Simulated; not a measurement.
**GeH+ (singlet): one geometry, many settings**

What do other methods and options give for GeH+ (singlet) at this geometry, and how long do they take?

The runs use an electronic-structure code, Gaussian basis; the settings change from run to run.

8 further runs of the same task are left out: 4 that didn't finish, 4 set aside as unsound or not needed.

## (1) The geometry

The geometry is a PBE0/def2-TZVP stationary point (not a proven minimum). No spin-orbit coupling is included. The filled d shell of Ge may be among the frozen orbitals whatever the setting's name suggests; the logs give the count.

2 atoms, charge 1, spin multiplicity 1.

Atoms are counted from 1 here; the program's logs count them from 0.

Bond lengths: Ge1–H2 1.589 Å.

## (2) CASCI(2,3)/def2-mTZVP

The input, in.yaml:

```yaml
crystal:
  periodic: [false, false, false]
  atoms:
    - {symbol: Ge, position_ang: [0.000000, 0.000000, 0.000000]}
    - {symbol: H, position_ang: [0.000000, 0.000000, 1.588631]}
basis:
  gaussian: {orbitals: def2-mTZVP}
total_charge: 1
correlation: {active_space: {window: {electrons: 2, orbitals: 3}, fixed_orbitals: true}}
scf: {lower_state_search: light}
```

Command:

```sh
dft run in.yaml --threads 1 --pin off --events-out ev --progress --plain --max-ram 2393MiB
```

Standard output:

```text
Functional definition: HF
  name "HF"
  cite "Fock, Z. Phys. 61, 126 (1930) doi:10.1007/BF01340294"
  parent pbe
  exchange = exact_x
  correlation = 0
375 factors; integrals over basis functions are off by at most 5.4e-4 eV
mean field evaluation 1: about -56480.2293 eV, gradient 9.2e0 eV
mean field evaluation 2: about -56480.2292 eV, gradient 9.2e0 eV
mean field evaluation 4: about -56480.5524 eV, gradient 1.2e0 eV
mean field evaluation 8: about -56480.5559 eV, gradient 1.1e-3 eV
mean field -56480.55593512 eV, -2075.6221467200 hartree, gradient 1.3e-6 eV, S^2 0.000000; 0 other end points of the search recorded, 0 dependent functions left out
reference -56480.55593512 eV, -2075.6221467200 hartree; 16, 16 occupied and 23, 23 virtual orbitals, 375 factors
state -56480.67170167 eV, -2075.6264010622 hartree
Total energy: -56480.67170167 eV, -2075.6264010622 hartree
```

Run time: 0.18 s. Hardware: 1 thread of Arm Neoverse V2, shared host.

From the report: 3 determinants; active occupations 1.98, 0.01, 0.01.

## (3) CCSDT(Q) on UHF/STO-3G

The input, in.yaml:

```yaml
crystal:
  periodic: [false, false, false]
  atoms:
    - {symbol: Ge, position_ang: [0.000000, 0.000000, 0.000000]}
    - {symbol: H, position_ang: [0.000000, 0.000000, 1.588631]}
basis:
  gaussian: {orbitals: STO-3G}
total_charge: 1
magnetization: {spin_polarized: true, initial_magnetization: 0}
correlation: {method: ccsdt_q, electrons: outside_noble_gas}
scf: {lower_state_search: off}
```

Same command.

Standard output (excerpt; [...] marks lines left out):

```text
Functional definition: HF
  name "HF"
  cite "Fock, Z. Phys. 61, 126 (1930) doi:10.1007/BF01340294"
  parent pbe
[...]
204 factors; integrals over basis functions are off by at most 3.6e-8 eV
[...]
mean field -55839.28112511 eV, -2052.0557321238 hartree, gradient 1.9e-6 eV, S^2 0.000000; 0 other end points of the search recorded, 0 dependent functions left out
14 core orbitals not correlated: weight in the atoms' cores, before any rotation towards them, 0.981 or more for the frozen orbitals, at most 0.011 for the correlated occupied ones
reference -55839.28112511 eV, -2052.0557321238 hartree; 2, 2 occupied and 3, 3 virtual orbitals, 204 factors
second order -0.75216553 eV of doubles, -0.00000000 eV of singles
cycle   1  -1.03881648 eV  change   -2.9e-1 eV  update   6.1e-2
[...]
cycle  10  -1.24741471 eV  change   -1.9e-7 eV  update   3.9e-8
perturbative correction -0.00101669 eV, -0.0000373625 hartree
Total energy: -55840.52955651 eV, -2052.1016111314 hartree
Checks for a lower state left out: stability, starts, cluster_reference, orbital_swaps, neighbouring_geometries, increment
```

It took 0.6 s on 1 thread of Arm Neoverse V2, shared host.

From the report: ⟨S²⟩ of the determinant 0.000 (pure singlet: 0.00); correlation -1.2484 eV; T1 0.010; largest double amplitude 0.10.

## (4) NEVPT2(4,5)/def2-SVPD

The input, in.yaml:

```yaml
crystal:
  periodic: [false, false, false]
  atoms:
    - {symbol: Ge, position_ang: [0.000000, 0.000000, 0.000000]}
    - {symbol: H, position_ang: [0.000000, 0.000000, 1.588631]}
basis:
  gaussian: {orbitals: def2-SVPD, point_charges: [{charge: -1.00, position_ang: [4.604, -0.970, 0.928]}]}
total_charge: 1
correlation: {method: sc_nevpt2, electrons: outside_noble_gas, active_space: {window: {electrons: 4, orbitals: 5}, states: [{multiplicity: 1, weights: [1, 1, 1, 0.5]}, {multiplicity: 3, weights: [1]}], root: 1}}
```

Launched as before.

Standard output (excerpt; [...] marks lines left out):

```text
Functional definition: HF
  name "HF"
  cite "Fock, Z. Phys. 61, 126 (1930) doi:10.1007/BF01340294"
  parent pbe
[...]
702 factors; integrals over basis functions are off by at most 2.3e-7 eV
[...]
mean field -56476.61203349 eV, -2075.4772110084 hartree, gradient 2.9e-6 eV, S^2 0.000000; 0 other end points of the search recorded, 0 dependent functions left out
reference -56476.61203349 eV, -2075.4772110084 hartree; 16, 16 occupied and 30, 30 virtual orbitals, 702 factors
state -56477.45486110 eV, -2075.5081843517 hartree
state -56474.31708883 eV, -2075.3928733475 hartree
state -56474.21892172 eV, -2075.3892657726 hartree
state -56469.32194940 eV, -2075.2093053594 hartree
state -56477.45486110 eV, -2075.5081843517 hartree; corrected -56478.40349429 eV, -2075.5430459784 hartree
state -56474.31708883 eV, -2075.3928733475 hartree; corrected -56475.13082668 eV, -2075.4227776620 hartree
state -56474.21892172 eV, -2075.3892657726 hartree; corrected -56474.98872124 eV, -2075.4175553832 hartree
state -56469.32194940 eV, -2075.2093053594 hartree; corrected -56470.55074753 eV, -2075.2544628578 hartree
state -56475.41382503 eV, -2075.4331776596 hartree
state -56475.41382503 eV, -2075.4331776596 hartree; corrected -56476.17820051 eV, -2075.4612679404 hartree
Total energy: -56475.13082668 eV, -2075.4227776620 hartree
```

Wall time 1.2 s (1 thread of Arm Neoverse V2, shared host).

From the report: 100 determinants; active occupations (of the averaged states) 1.94, 1.11, 0.61, 0.30, 0.04.

## (5) CCSD(T) on UHF/def2-SVPD

The input, in.yaml:

```yaml
crystal:
  periodic: [false, false, false]
  atoms:
    - {symbol: Ge, position_ang: [0.000000, 0.000000, 0.000000]}
    - {symbol: H, position_ang: [0.000000, 0.000000, 1.588631]}
basis:
  gaussian: {orbitals: def2-SVPD, point_charges: [{charge: -0.50, position_ang: [4.740, -0.952, 0.139]}]}
total_charge: 1
magnetization: {spin_polarized: true, initial_magnetization: 0}
correlation: {method: ccsd_t, electrons: outside_noble_gas}
output: {forces: true}
```

Same command.

Standard output (excerpt; [...] marks lines left out):

```text
Functional definition: HF
  name "HF"
  cite "Fock, Z. Phys. 61, 126 (1930) doi:10.1007/BF01340294"
  parent pbe
[...]
445 factors; integrals over basis functions are off by at most 1.3e-3 eV
[...]
mean field -56475.03062167 eV, -2075.4190951956 hartree, gradient 1.7e-6 eV, S^2 0.000000; 8 other end points of the search recorded, 0 dependent functions left out
determinant -56475.03062167 eV, -2075.4190951956 hartree, with singles and doubles -56477.14946913 eV, -2075.4969614036 hartree
determinant -56472.79016903 eV, -2075.3367600799 hartree, with singles and doubles -56474.42264189 eV, -2075.3967523509 hartree
determinant -56472.70494385 eV, -2075.3336281122 hartree, with singles and doubles -56474.34153111 eV, -2075.3937715848 hartree
14 core orbitals not correlated: weight in the atoms' cores, before any rotation towards them, 1.000 or more for the frozen orbitals, at most 0.000 for the correlated occupied ones
reference -56475.03062167 eV, -2075.4190951956 hartree; 2, 2 occupied and 30, 30 virtual orbitals, 445 factors
second order -1.52650945 eV of doubles, -0.00000000 eV of singles
cycle   1  -2.10175375 eV  change   -2.7e-2 eV  update   1.1e-2
[...]
cycle  13  -2.10553682 eV  change    1.2e-7 eV  update   1.2e-7
perturbative correction -0.02833855 eV, -0.0010414223 hartree
[...]
Total energy: -56477.16449703 eV, -2075.4975136690 hartree
Atom 0 at     0.000000     0.000000     0.000000 Å, force     0.304740    -0.061205     0.032615 eV/Å
Atom 1 at     0.000000     0.000000     1.588631 Å, force     0.019640    -0.003944    -0.029685 eV/Å
Dipole moment:     0.058227    -0.011695     0.060090 e Å
```

Wall time 1.9 s (1 thread of Arm Neoverse V2, shared host).

From the report: ⟨S²⟩ of the determinant 0.000 (pure singlet: 0.00); correlation -2.1339 eV; T1 0.011; largest double amplitude 0.07.

## (6) CCSDTQ on UHF/6-31G

The input, in.yaml:

```yaml
crystal:
  periodic: [false, false, false]
  atoms:
    - {symbol: Ge, position_ang: [0.000000, 0.000000, 0.000000]}
    - {symbol: H, position_ang: [0.000000, 0.000000, 1.588631]}
basis:
  gaussian: {orbitals: 6-31G}
total_charge: 1
magnetization: {spin_polarized: true, initial_magnetization: 0}
correlation: {method: ccsdtq, electrons: outside_noble_gas}
scf: {lower_state_search: full}
```

The command is unchanged.

Standard output (excerpt; [...] marks lines left out):

```text
Functional definition: HF
  name "HF"
  cite "Fock, Z. Phys. 61, 126 (1930) doi:10.1007/BF01340294"
  parent pbe
[...]
454 factors; integrals over basis functions are off by at most 4.3e-8 eV
[...]
mean field -56471.41493905 eV, -2075.2862213103 hartree, gradient 3.9e-6 eV, S^2 0.000000; 5 other end points of the search recorded, 0 dependent functions left out
determinant -56471.41493905 eV, -2075.2862213103 hartree, with singles and doubles -56472.79968522 eV, -2075.3371097934 hartree
determinant -56469.18478406 eV, -2075.2042646261 hartree, with singles and doubles -56470.23602839 eV, -2075.2428971425 hartree
14 core orbitals not correlated: weight in the atoms' cores, before any rotation towards them, 0.999 or more for the frozen orbitals, at most 0.000 for the correlated occupied ones
reference -56471.41493905 eV, -2075.2862213103 hartree; 2, 2 occupied and 15, 15 virtual orbitals, 454 factors
second order -0.91574956 eV of doubles, -0.00000000 eV of singles
cycle   1  -1.19888107 eV  change   -2.8e-1 eV  update   5.7e-2
[...]
cycle  11  -1.39486164 eV  change    6.9e-8 eV  update   5.0e-8
Total energy: -56472.80980069 eV, -2075.3374815302 hartree
```

It took 2.9 s on 1 thread of Arm Neoverse V2, shared host.

From the report: ⟨S²⟩ of the determinant 0.000 (pure singlet: 0.00); correlation -1.3949 eV; T1 0.012; largest double amplitude 0.09.

## (7) CISD/cc-pVQZ

The input, in.yaml:

```yaml
crystal:
  periodic: [false, false, false]
  atoms:
    - {symbol: Ge, position_ang: [0.000000, 0.000000, 0.000000]}
    - {symbol: H, position_ang: [0.000000, 0.000000, 1.588631]}
basis:
  gaussian: {orbitals: cc-pVQZ, point_charges: [{charge: -0.50, position_ang: [3.310, 0.792, -0.405]}]}
total_charge: 1
correlation: {active_space: {ras: {orbitals: [2, 0, 82], electrons: 4, max_holes: 2, max_particles: 2}, fixed_orbitals: true}}
accuracy: high
```

Launched as before.

Standard output:

```text
Functional definition: HF
  name "HF"
  cite "Fock, Z. Phys. 61, 126 (1930) doi:10.1007/BF01340294"
  parent pbe
  exchange = exact_x
  correlation = 0
1290 factors; integrals over basis functions are off by at most 4.5e-9 eV
mean field evaluation 1: about -56483.6535 eV, gradient 9.8e0 eV
mean field evaluation 2: about -56483.6553 eV, gradient 9.8e0 eV
mean field evaluation 4: about -56484.0286 eV, gradient 1.1e0 eV
mean field evaluation 8: about -56484.0331 eV, gradient 4.2e-4 eV
mean field -56484.03313650 eV, -2075.7499315138 hartree, gradient 2.0e-8 eV, S^2 0.000000; 0 other end points of the search recorded, 0 dependent functions left out
reference -56484.03313650 eV, -2075.7499315138 hartree; 16, 16 occupied and 82, 82 virtual orbitals, 1290 factors
state -56486.35613682 eV, -2075.8353002008 hartree
Total energy: -56486.35613682 eV, -2075.8353002008 hartree
```

Wall time 5.5 s (1 thread of Arm Neoverse V2, shared host); peak memory 0.5 GiB.

From the report: 33,867 determinants.

## (8) The runs in one table

| level | correlated | functions | energy (eV) | time |
| --- | --- | --- | --- | --- |
| CASCI(2,3)/def2-mTZVP |  | 39 | -56480.6717 | 0.18 s |
| CCSDT(Q) on UHF/STO-3G | outside noble gas | 19 | -55840.5296 | 0.6 s |
| NEVPT2(4,5)/def2-SVPD (excited root 1 of an average, beside a point charge) | outside noble gas | 46 | -56475.1308 | 1.2 s |
| CCSD(T) on UHF/def2-SVPD (beside a point charge) | outside noble gas | 46 | -56477.1645 | 1.9 s |
| CCSDTQ on UHF/6-31G | outside noble gas | 31 | -56472.8098 | 2.9 s |
| CISD/cc-pVQZ (beside a point charge) | outside noble gas | 98 | -56486.3561 | 5.5 s |

## (9) Summary of results

| quantity | value |
| --- | --- |
| runs | 6 |
| quickest | CASCI(2,3)/def2-mTZVP, 0.18 s |
| slowest | CISD/cc-pVQZ (beside a point charge), 5.5 s |

Total energies in different bases, with other cores or another treatment of relativity can't be set against each other. CISD/cc-pVQZ (beside a point charge) took 31 times as long as CASCI(2,3)/def2-mTZVP; the jobs differ in more than the method.
